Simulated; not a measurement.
# CH₄OSSi: one molecule under many settings

Aim: run CH₄OSSi under a spread of inputs, and see what each costs and gives.

Program: an electronic-structure code, Gaussian basis. Level of theory: the settings change from run to run. These are calculated values, not measurements.

**1. The relaxed structure**

The geometry comes from an earlier relaxation with PBE0-D4 in a triple-zeta def2 set; it is a stationary point, not always the lowest conformer.

SMILES `O[SiH2]C=S`, 8 atoms, charge 0, spin multiplicity 1.

Atoms are counted from 1 here; the program's logs count them from 0.

Bond lengths: O1–Si2 1.634 Å, O1–H5 0.968 Å, Si2–C3 1.886 Å, Si2–H6 1.486 Å, Si2–H7 1.486 Å, C3–S4 1.614 Å, C3–H8 1.093 Å. Angles: Si2–O1–H5 112.2°, O1–Si2–C3 107.6°, O1–Si2–H6 111.6°, O1–Si2–H7 111.6°, C3–Si2–H6 108.4°, C3–Si2–H7 108.5°, H6–Si2–H7 109.0°, Si2–C3–S4 120.1°, Si2–C3–H8 121.1°, S4–C3–H8 118.9°.

**2. MP2/ANO-RCC-VTZP**

Input file in.yaml:

```yaml
crystal:
  periodic: [false, false, false]
  atoms:
    - {symbol: O, position_ang: [-1.432443, 0.932909, 0.064459]}
    - {symbol: Si, position_ang: [0.192594, 0.770679, 0.110349]}
    - {symbol: C, position_ang: [0.590404, -1.056550, -0.130957]}
    - {symbol: S, position_ang: [-0.602878, -2.124364, -0.330948]}
    - {symbol: H, position_ang: [-1.880093, 0.086160, -0.073023]}
    - {symbol: H, position_ang: [0.749661, 1.204105, 1.417973]}
    - {symbol: H, position_ang: [0.850806, 1.542755, -0.975316]}
    - {symbol: H, position_ang: [1.624049, -1.412793, -0.138234]}
basis:
  gaussian: {orbitals: ANO-RCC-VTZP}
hamiltonian: {xc: {name: HF}}
correlation: {method: mp2}
output: {forces: true}
```

On the command line:

```
> dft run in.yaml --threads 2 --pin off --events-out ev --progress --plain --max-ram 4352MiB
```

Output, shortened:

```text
Functional definition: HF
  name "HF"
  cite "Fock, Z. Phys. 61, 126 (1930) doi:10.1007/BF01340294"
  parent pbe
[...]
1088 factors; integrals over basis functions are off by at most 1.1e-3 eV
[...]
mean field -21861.15336057 eV, -803.3825679792 hartree, gradient 1.2e-6 eV, S^2 0.000000; 0 other end points of the search recorded, 0 dependent functions left out; unrestricted orbitals would lower it
[...]
12 core orbitals not correlated: weight in the atoms' cores, before any rotation towards them, 1.000 or more for the frozen orbitals, at most 0.000 for the correlated occupied ones
reference -21861.15336057 eV, -803.3825679792 hartree; 12, 12 occupied and 160, 160 virtual orbitals, 1088 factors
second order -18.91092541 eV of doubles, -0.00000000 eV of singles
[...]
Total energy: -21880.06428598 eV, -804.0775316696 hartree
Relativity: scalar
Atom 0 at    -1.432443     0.932909     0.064459 Å, force    -0.424208     0.035289    -0.012933 eV/Å
Atom 1 at     0.192594     0.770679     0.110349 Å, force     0.608028     0.163152     0.049023 eV/Å
Atom 2 at     0.590404    -1.056550    -0.130957 Å, force     0.472717     0.308835     0.063174 eV/Å
Atom 3 at    -0.602878    -2.124364    -0.330948 Å, force    -0.382937    -0.412163    -0.074112 eV/Å
Atom 4 at    -1.880093     0.086160    -0.073023 Å, force    -0.005170     0.028595     0.003713 eV/Å
Atom 5 at     0.749661     1.204105     1.417973 Å, force    -0.086487    -0.033439    -0.162867 eV/Å
Atom 6 at     0.850806     1.542755    -0.975316 Å, force    -0.099459    -0.076482     0.139376 eV/Å
Atom 7 at     1.624049    -1.412793    -0.138234 Å, force    -0.082483    -0.013788    -0.005374 eV/Å
Dipole moment:     0.268701    -0.107677    -0.003826 e Å
```

Run time: 20 s. Hardware: 2 threads of Arm Neoverse V1, shared host; peak memory 0.57 GiB.

Largest force 0.631 eV/Å, dipole 1.39 D.

**3. BHLYP/x2c-TZVPPall**

in.yaml, as its differences from that of step 2:

```diff
@@ -12,5 +12,3 @@
 basis:
-  gaussian: {orbitals: ANO-RCC-VTZP}
-hamiltonian: {xc: {name: HF}}
-correlation: {method: mp2}
-output: {forces: true}
+  gaussian: {orbitals: x2c-TZVPPall}
+hamiltonian: {xc: {name: BHLYP}}
```

Launched as before.

Output:

```text
Functional definition: BHLYP
  name "BHLYP"
  cite "Becke, J. Chem. Phys. 98, 1372 (1993) doi:10.1063/1.464304"
  cite "Becke, Phys. Rev. A 38, 3098 (1988) doi:10.1103/PhysRevA.38.3098"
  cite "Lee, Yang & Parr, Phys. Rev. B 37, 785 (1988) doi:10.1103/PhysRevB.37.785"
  parameter a = 0.5
  exchange = (1 - a)*b88_x + a*exact_x
  correlation = lyp_c
1277 factors; their error is unknown
mean field evaluation 1: about -21905.9038 eV, gradient 5.2e1 eV
mean field evaluation 2: about -21903.3362 eV, gradient 6.3e1 eV
mean field evaluation 4: about -21910.6866 eV, gradient 2.3e0 eV
mean field evaluation 8: about -21910.6989 eV, gradient 3.9e-2 eV
mean field evaluation 16: about -21910.8090 eV, gradient 2.4e-5 eV
mean field -21910.80898985 eV, -805.2073786971 hartree, gradient 2.4e-5 eV, S^2 0.000000; 0 other end points of the search recorded, 0 dependent functions left out
reference -21910.80915882 eV, -805.2073849066 hartree; 24, 24 occupied and 178, 178 virtual orbitals, 1277 factors
Total energy: -21910.80915882 eV, -805.2073849066 hartree
Relativity: scalar
```

Run time: 4.8 s. Hardware: 2 threads of Arm Neoverse V1, shared host; peak memory 0.35 GiB.

**4. wPBEh/STO-3G**

Set apart from the defaults: density fitting with def2-universal-jkfit.

in.yaml, as its differences from that of step 3:

```diff
@@ -12,3 +12,4 @@
 basis:
-  gaussian: {orbitals: x2c-TZVPPall}
-hamiltonian: {xc: {name: BHLYP}}
+  gaussian: {orbitals: STO-3G, fitting: {mean_field: def2-universal-jkfit}}
+hamiltonian: {xc: {name: wPBEh}}
+output: {forces: true}
```

Same command.

Output, shortened:

```text
Functional definition: wPBEh
  name "wPBEh"
  cite "Heyd, Scuseria & Ernzerhof, J. Chem. Phys. 118, 8207 (2003) doi:10.1063/1.1564060"
  cite "Krukau, Vydrov, Izmaylov & Scuseria, J. Chem. Phys. 125, 224106 (2006) doi:10.1063/1.2404663"
  cite "Heyd & Scuseria, J. Chem. Phys. 120, 7274 (2004) doi:10.1063/1.1668634"
  cite "Ernzerhof & Perdew, J. Chem. Phys. 109, 3313 (1998) doi:10.1063/1.476928"
  cite "Perdew, Burke & Ernzerhof, Phys. Rev. Lett. 77, 3865 (1996) doi:10.1103/PhysRevLett.77.3865"
  parent pbe
[...]
480 factors; integrals over basis functions are off by at most 8.7e-3 eV
480 factors; integrals over basis functions are off by at most 1.8e-7 eV
[...]
mean field -21599.48466440 eV, -793.7664207603 hartree, gradient 8.2e-6 eV, S^2 0.000000; 0 other end points of the search recorded, 0 dependent functions left out
[...]
reference -21599.48468320 eV, -793.7664214511 hartree; 24, 24 occupied and 8, 8 virtual orbitals, 480 factors
Total energy: -21599.48468320 eV, -793.7664214511 hartree
Atom 0 at    -1.432443     0.932909     0.064459 Å, force    -1.143960     3.082467     0.383249 eV/Å
Atom 1 at     0.192594     0.770679     0.110349 Å, force     2.746818    -0.220611     0.085551 eV/Å
Atom 2 at     0.590404    -1.056550    -0.130957 Å, force    -0.641242     0.040423    -0.020572 eV/Å
Atom 3 at    -0.602878    -2.124364    -0.330948 Å, force    -0.247914    -0.093222    -0.023711 eV/Å
Atom 4 at    -1.880093     0.086160    -0.073023 Å, force    -0.562545    -2.566336    -0.383231 eV/Å
Atom 5 at     0.749661     1.204105     1.417973 Å, force    -0.341442    -0.079498    -0.747043 eV/Å
Atom 6 at     0.850806     1.542755    -0.975316 Å, force    -0.401564    -0.279599     0.664934 eV/Å
Atom 7 at     1.624049    -1.412793    -0.138234 Å, force     0.591850     0.116376     0.040823 eV/Å
Dipole moment:     0.164351    -0.107339    -0.008098 e Å
```

Wall time 0.9 s (2 threads of Arm Neoverse V1, shared host).

Largest force 3.310 eV/Å, dipole 0.94 D.

**5. B3LYP5/def2-mTZVP**

Options: multiplicity 3, atoms shaken by 0.15 Å, density fitting with def2-universal-jkfit, a grid of angular degree 11, finite nuclei, high accuracy.

Input file in.yaml:

```yaml
crystal:
  periodic: [false, false, false]
  atoms:
    - {symbol: O, position_ang: [-1.492898, 1.158879, 0.096449]}
    - {symbol: Si, position_ang: [0.193013, 1.076945, 0.187278]}
    - {symbol: C, position_ang: [0.557609, -0.897182, 0.052444]}
    - {symbol: S, position_ang: [-0.628329, -2.192305, -0.236312]}
    - {symbol: H, position_ang: [-1.800580, 0.058521, -0.149679]}
    - {symbol: H, position_ang: [0.813408, 1.079255, 1.218195]}
    - {symbol: H, position_ang: [0.579577, 1.464511, -0.925727]}
    - {symbol: H, position_ang: [1.614246, -1.466275, -0.571889]}
basis:
  gaussian: {orbitals: def2-mTZVP, fitting: {mean_field: def2-universal-jkfit}, final_grid: {core_spheres: 5, valence_spheres: 4, degree: 11}, nuclear_model: gaussian}
magnetization: {spin_polarized: true, initial_magnetization: 2}
hamiltonian: {xc: {name: B3LYP5}}
accuracy: high
```

The command is unchanged.

Output, shortened:

```text
Functional definition: B3LYP5
  name "B3LYP5"
  cite "Stephens, Devlin, Chabalowski & Frisch, J. Phys. Chem. 98, 11623 (1994) doi:10.1021/j100096a001"
  cite "Becke, Phys. Rev. A 38, 3098 (1988) doi:10.1103/PhysRevA.38.3098"
  cite "Lee, Yang & Parr, Phys. Rev. B 37, 785 (1988) doi:10.1103/PhysRevB.37.785"
  cite "Vosko, Wilk & Nusair, Can. J. Phys. 58, 1200 (1980) doi:10.1139/p80-159"
[...]
480 factors; integrals over basis functions are off by at most 8.8e-1 eV
[...]
mean field -21854.23950123 eV, -803.1284883347 hartree, gradient 4.2e-8 eV, S^2 2.006416; 2 other end points of the search recorded, 0 dependent functions left out
reference -21854.23957957 eV, -803.1284912136 hartree; 25, 23 occupied and 74, 76 virtual orbitals, 480 factors
Total energy: -21854.23957957 eV, -803.1284912136 hartree
```

It took 2.9 s on 2 threads of Arm Neoverse V1, shared host.

⟨S²⟩ 2.006.

**6. wB97X/def2-mTZVPP**

Options: charge -1, multiplicity 2, a grid of angular degree 11.

Input file in.yaml:

```yaml
crystal:
  periodic: [false, false, false]
  atoms:
    - {symbol: O, position_ang: [-1.432443, 0.932909, 0.064459]}
    - {symbol: Si, position_ang: [0.192594, 0.770679, 0.110349]}
    - {symbol: C, position_ang: [0.590404, -1.056550, -0.130957]}
    - {symbol: S, position_ang: [-0.602878, -2.124364, -0.330948]}
    - {symbol: H, position_ang: [-1.880093, 0.086160, -0.073023]}
    - {symbol: H, position_ang: [0.749661, 1.204105, 1.417973]}
    - {symbol: H, position_ang: [0.850806, 1.542755, -0.975316]}
    - {symbol: H, position_ang: [1.624049, -1.412793, -0.138234]}
basis:
  gaussian: {orbitals: def2-mTZVPP, final_grid: {core_spheres: 5, valence_spheres: 4, degree: 11}}
total_charge: -1
magnetization: {spin_polarized: true, initial_magnetization: 1}
hamiltonian: {xc: {name: wB97X}}
```

Launched as before.

Output, shortened:

```text
Functional definition: wB97X
  name "wB97X"
  cite "Chai & Head-Gordon, J. Chem. Phys. 128, 084106 (2008) doi:10.1063/1.2834918"
  cite "Becke, J. Chem. Phys. 107, 8554 (1997) doi:10.1063/1.475007"
[...]
  # The coefficients of nought are those of the uniform gas.
[...]
      + exact_x_lr(omega)
[...]
      + integral(e_c_pw_opposite_spin*poly(b97_u_opposite, 1, cos1, cos2, cos3, cos4))
1062 factors; their error is unknown
307 factors; integrals over basis functions are off by at most 9.2e-6 eV
[...]
mean field -21863.86516795 eV, -803.4822250621 hartree, gradient 2.1e-5 eV, S^2 0.755865; 0 other end points of the search recorded, 0 dependent functions left out
reference -21863.86514131 eV, -803.4822240831 hartree; 25, 24 occupied and 92, 93 virtual orbitals, 1062 factors
Total energy: -21863.86514131 eV, -803.4822240831 hartree
```

Wall time 5.5 s (2 threads of Arm Neoverse V1, shared host); peak memory 0.33 GiB.

⟨S²⟩ 0.756.

**7. wB97/def2-TZVPD**

Set apart from the defaults: atoms shaken by 0.08 Å, high accuracy.

Input file in.yaml:

```yaml
crystal:
  periodic: [false, false, false]
  atoms:
    - {symbol: O, position_ang: [-1.487550, 0.910707, -0.056623]}
    - {symbol: Si, position_ang: [0.258724, 0.745705, 0.130236]}
    - {symbol: C, position_ang: [0.642693, -1.075938, -0.118608]}
    - {symbol: S, position_ang: [-0.683567, -2.041956, -0.509431]}
    - {symbol: H, position_ang: [-1.819487, -0.047348, -0.067274]}
    - {symbol: H, position_ang: [0.795698, 1.327024, 1.331604]}
    - {symbol: H, position_ang: [0.885571, 1.598418, -0.995501]}
    - {symbol: H, position_ang: [1.589307, -1.434745, -0.016622]}
basis:
  gaussian: {orbitals: def2-TZVPD}
hamiltonian: {xc: {name: wB97}}
accuracy: high
```

Launched as before.

Output, shortened:

```text
Functional definition: wB97
  name "wB97"
  cite "Chai & Head-Gordon, J. Chem. Phys. 128, 084106 (2008) doi:10.1063/1.2834918"
  cite "Becke, J. Chem. Phys. 107, 8554 (1997) doi:10.1063/1.475007"
[...]
  # The coefficients of nought are those of the uniform gas.
[...]
      + integral(e_c_pw_opposite_spin*poly(b97_u_opposite, 1, cos1, cos2, cos3, cos4))
3310 factors; integrals over basis functions are off by at most 3.9e-9 eV
868 factors; integrals over basis functions are off by at most 1.9e-9 eV
[...]
mean field -21862.82974923 eV, -803.4441741259 hartree, gradient 5.4e-8 eV, S^2 0.000000; 0 other end points of the search recorded, 0 dependent functions left out
reference -21862.82974757 eV, -803.4441740648 hartree; 24, 24 occupied and 178, 178 virtual orbitals, 3310 factors
Total energy: -21862.82974757 eV, -803.4441740648 hartree
```

Wall time 48 s (2 threads of Arm Neoverse V1, shared host); peak memory 1.4 GiB.

**8. r2SCAN50/6-31G**

This run has unrestricted orbitals.

Input file in.yaml:

```yaml
crystal:
  periodic: [false, false, false]
  atoms:
    - {symbol: O, position_ang: [-1.432443, 0.932909, 0.064459]}
    - {symbol: Si, position_ang: [0.192594, 0.770679, 0.110349]}
    - {symbol: C, position_ang: [0.590404, -1.056550, -0.130957]}
    - {symbol: S, position_ang: [-0.602878, -2.124364, -0.330948]}
    - {symbol: H, position_ang: [-1.880093, 0.086160, -0.073023]}
    - {symbol: H, position_ang: [0.749661, 1.204105, 1.417973]}
    - {symbol: H, position_ang: [0.850806, 1.542755, -0.975316]}
    - {symbol: H, position_ang: [1.624049, -1.412793, -0.138234]}
basis:
  gaussian: {orbitals: 6-31G}
magnetization: {spin_polarized: true, initial_magnetization: 0}
hamiltonian: {xc: {name: r2SCAN50}}
output: {forces: true}
```

The command is unchanged.

Output, shortened:

```text
Functional definition: r2SCAN50
  name "r2SCAN50"
  cite "Bursch, Neugebauer, Ehlert & Grimme, J. Chem. Phys. 156, 134105 (2022) doi:10.1063/5.0086040"
  cite "Furness, Kaplan, Ning, Perdew & Sun, J. Phys. Chem. Lett. 11, 8208 (2020) doi:10.1021/acs.jpclett.0c02405"
  cite "Furness, Kaplan, Ning, Perdew & Sun, J. Phys. Chem. Lett. 11, 9248 (2020) doi:10.1021/acs.jpclett.0c03077"
  parent r2scan
[...]
610 factors; integrals over basis functions are off by at most 2.4e-4 eV
[...]
mean field -21853.51305833 eV, -803.1017920506 hartree, gradient 2.4e-5 eV, S^2 0.000000; 2 other end points of the search recorded, 0 dependent functions left out
[...]
reference -21853.51306432 eV, -803.1017922707 hartree; 24, 24 occupied and 28, 28 virtual orbitals, 610 factors
Total energy: -21853.51306432 eV, -803.1017922707 hartree
Atom 0 at    -1.432443     0.932909     0.064459 Å, force    -2.151706    -0.629708    -0.179091 eV/Å
Atom 1 at     0.192594     0.770679     0.110349 Å, force     2.877540     0.756082     0.227785 eV/Å
Atom 2 at     0.590404    -1.056550    -0.130957 Å, force     1.593180     0.661349     0.159623 eV/Å
Atom 3 at    -0.602878    -2.124364    -0.330948 Å, force    -1.330937    -1.365378    -0.247916 eV/Å
Atom 4 at    -1.880093     0.086160    -0.073023 Å, force    -0.718022     0.377636     0.022561 eV/Å
Atom 5 at     0.749661     1.204105     1.417973 Å, force     0.042518    -0.036847     0.054627 eV/Å
Atom 6 at     0.850806     1.542755    -0.975316 Å, force     0.047124    -0.021107    -0.058909 eV/Å
Atom 7 at     1.624049    -1.412793    -0.138234 Å, force    -0.359698     0.257973     0.021319 eV/Å
Dipole moment:     0.487074    -0.133326     0.001856 e Å
```

Run time: 4.6 s. Hardware: 2 threads of Arm Neoverse V1, shared host.

Largest force 2.984 eV/Å, dipole 2.43 D, ⟨S²⟩ 0.000.

**9. PBEsol/x2c-TZVPPall**

Set apart from the defaults: coordinates scaled by 0.92, D3(BJ) dispersion, high accuracy.

Input file in.yaml:

```yaml
crystal:
  periodic: [false, false, false]
  atoms:
    - {symbol: O, position_ang: [-1.317848, 0.858276, 0.059302]}
    - {symbol: Si, position_ang: [0.177186, 0.709025, 0.101521]}
    - {symbol: C, position_ang: [0.543172, -0.972026, -0.120480]}
    - {symbol: S, position_ang: [-0.554648, -1.954414, -0.304472]}
    - {symbol: H, position_ang: [-1.729686, 0.079267, -0.067181]}
    - {symbol: H, position_ang: [0.689688, 1.107776, 1.304535]}
    - {symbol: H, position_ang: [0.782742, 1.419334, -0.897291]}
    - {symbol: H, position_ang: [1.494125, -1.299770, -0.127176]}
basis:
  gaussian: {orbitals: x2c-TZVPPall}
hamiltonian: {xc: {name: PBEsol}, dispersion: d3bj}
accuracy: high
```

Launched as before.

Output:

```text
Functional definition: PBEsol
  name "PBEsol"
  cite "Perdew et al., Phys. Rev. Lett. 100, 136406 (2008) doi:10.1103/PhysRevLett.100.136406"
  cite "Perdew, Burke & Ernzerhof, Phys. Rev. Lett. 77, 3865 (1996) doi:10.1103/PhysRevLett.77.3865"
  parent pbesol
  exchange = pbesol_x
  correlation = pbesol_c
3442 factors; integrals over basis functions are off by at most 4.0e-9 eV
mean field evaluation 1: about -21838.2115 eV, gradient 9.1e1 eV
mean field evaluation 2: about -21788.8470 eV, gradient 1.7e2 eV
mean field evaluation 4: about -21854.3977 eV, gradient 1.2e1 eV
mean field evaluation 8: about -21854.6891 eV, gradient 3.2e-1 eV
mean field evaluation 16: about -21854.6893 eV, gradient 6.9e-5 eV
mean field -21854.68932041 eV, -803.1450188847 hartree, gradient 1.5e-8 eV, S^2 0.000000; 0 other end points of the search recorded, 0 dependent functions left out
reference -21854.68932384 eV, -803.1450190108 hartree; 24, 24 occupied and 178, 178 virtual orbitals, 3442 factors
Total energy: -21854.76601837 eV, -803.1478374827 hartree
Relativity: scalar
```

It took 17 s on 2 threads of Arm Neoverse V1, shared host; peak memory 0.94 GiB.

**10. SVWN5/def2-mTZVP**

Set apart from the defaults: multiplicity 3, a grid of angular degree 11, high accuracy.

Input file in.yaml:

```yaml
crystal:
  periodic: [false, false, false]
  atoms:
    - {symbol: O, position_ang: [-1.432443, 0.932909, 0.064459]}
    - {symbol: Si, position_ang: [0.192594, 0.770679, 0.110349]}
    - {symbol: C, position_ang: [0.590404, -1.056550, -0.130957]}
    - {symbol: S, position_ang: [-0.602878, -2.124364, -0.330948]}
    - {symbol: H, position_ang: [-1.880093, 0.086160, -0.073023]}
    - {symbol: H, position_ang: [0.749661, 1.204105, 1.417973]}
    - {symbol: H, position_ang: [0.850806, 1.542755, -0.975316]}
    - {symbol: H, position_ang: [1.624049, -1.412793, -0.138234]}
basis:
  gaussian: {orbitals: def2-mTZVP, final_grid: {core_spheres: 5, valence_spheres: 4, degree: 11}}
magnetization: {spin_polarized: true, initial_magnetization: 2}
hamiltonian: {xc: {name: SVWN5}}
accuracy: high
output: {forces: true}
```

The command is unchanged.

Output, shortened:

```text
Functional definition: SVWN5
  name "SVWN5"
  cite "Dirac, Proc. Camb. Phil. Soc. 26, 376 (1930) doi:10.1017/S0305004100016108"
  cite "Slater, Phys. Rev. 81, 385 (1951) doi:10.1103/PhysRev.81.385"
  cite "Vosko, Wilk & Nusair, Can. J. Phys. 58, 1200 (1980) doi:10.1139/p80-159"
[...]
1983 factors; integrals over basis functions are off by at most 3.8e-9 eV
[...]
mean field -21768.58643367 eV, -799.9807961596 hartree, gradient 1.2e-8 eV, S^2 2.002046; 2 other end points of the search recorded, 0 dependent functions left out
[...]
reference -21768.58644040 eV, -799.9807964068 hartree; 25, 23 occupied and 74, 76 virtual orbitals, 1983 factors
Total energy: -21768.58644040 eV, -799.9807964068 hartree
Atom 0 at    -1.432443     0.932909     0.064459 Å, force     0.197294     0.433296     0.068861 eV/Å
Atom 1 at     0.192594     0.770679     0.110349 Å, force     0.603339    -0.791604    -0.086027 eV/Å
Atom 2 at     0.590404    -1.056550    -0.130957 Å, force     1.028911     1.410764     0.241980 eV/Å
Atom 3 at    -0.602878    -2.124364    -0.330948 Å, force    -1.342564    -1.331667    -0.243429 eV/Å
Atom 4 at    -1.880093     0.086160    -0.073023 Å, force    -0.863986    -0.265852    -0.073379 eV/Å
Atom 5 at     0.749661     1.204105     1.417973 Å, force     0.022849     0.137252     0.209809 eV/Å
Atom 6 at     0.850806     1.542755    -0.975316 Å, force     0.038798     0.189103    -0.161141 eV/Å
Atom 7 at     1.624049    -1.412793    -0.138234 Å, force     0.315360     0.218707     0.043327 eV/Å
Dipole moment:     0.172919    -0.171884    -0.016827 e Å
```

Wall time 3.4 s (2 threads of Arm Neoverse V1, shared host).

Largest force 1.907 eV/Å, dipole 1.17 D, ⟨S²⟩ 2.002.

**11. The runs in one table**

| level | charge | multiplicity | geometry | functions | energy (eV) | time |
| --- | --- | --- | --- | --- | --- | --- |
| MP2/ANO-RCC-VTZP | 0 | 1 | relaxed | 184 | -21880.064 | 20 s |
| BHLYP/x2c-TZVPPall | 0 | 1 | relaxed | 202 | -21910.809 | 4.8 s |
| wPBEh/STO-3G | 0 | 1 | relaxed | 32 | -21599.485 | 0.9 s |
| B3LYP5/def2-mTZVP | 0 | 3 | shaken | 99 | -21854.240 | 2.9 s |
| wB97X/def2-mTZVPP | -1 | 2 | relaxed | 117 | -21863.865 | 5.5 s |
| wB97/def2-TZVPD | 0 | 1 | shaken | 202 | -21862.830 | 48 s |
| r2SCAN50/6-31G | 0 | 1 | relaxed | 52 | -21853.513 | 4.6 s |
| PBEsol/x2c-TZVPPall | 0 | 1 | scaled | 202 | -21854.766 | 17 s |
| SVWN5/def2-mTZVP | 0 | 3 | relaxed | 99 | -21768.586 | 3.4 s |

**12. What came out**

```
                                         quantity                  value
                                             runs                      9
                                         quickest    wPBEh/STO-3G, 0.9 s
                                          slowest  wB97/def2-TZVPD, 48 s
spread of total energies, same state and geometry               311.3 eV
                  dipole, same state and geometry         0.94 to 2.43 D
```

What this shows: Run time spans a factor of 53, from wPBEh/STO-3G to wB97/def2-TZVPD. The jobs differ in tasks and options as well as level. Total energies at one charge and spin differ by 311 eV between levels, so only differences within one level mean anything. Some of these runs are scalar-relativistic and others not, which shifts the totals of all-electron atoms past neon by eV; core potentials, where a basis has them, take the core out of the total altogether. At the PBE0-D4/def2-TZVP geometry and in the same state, runs without warnings or point charges leave forces up to 3.31 eV/Å (wPBEh/STO-3G). At that geometry and state the dipole changes by 157 % between the lowest and highest value.
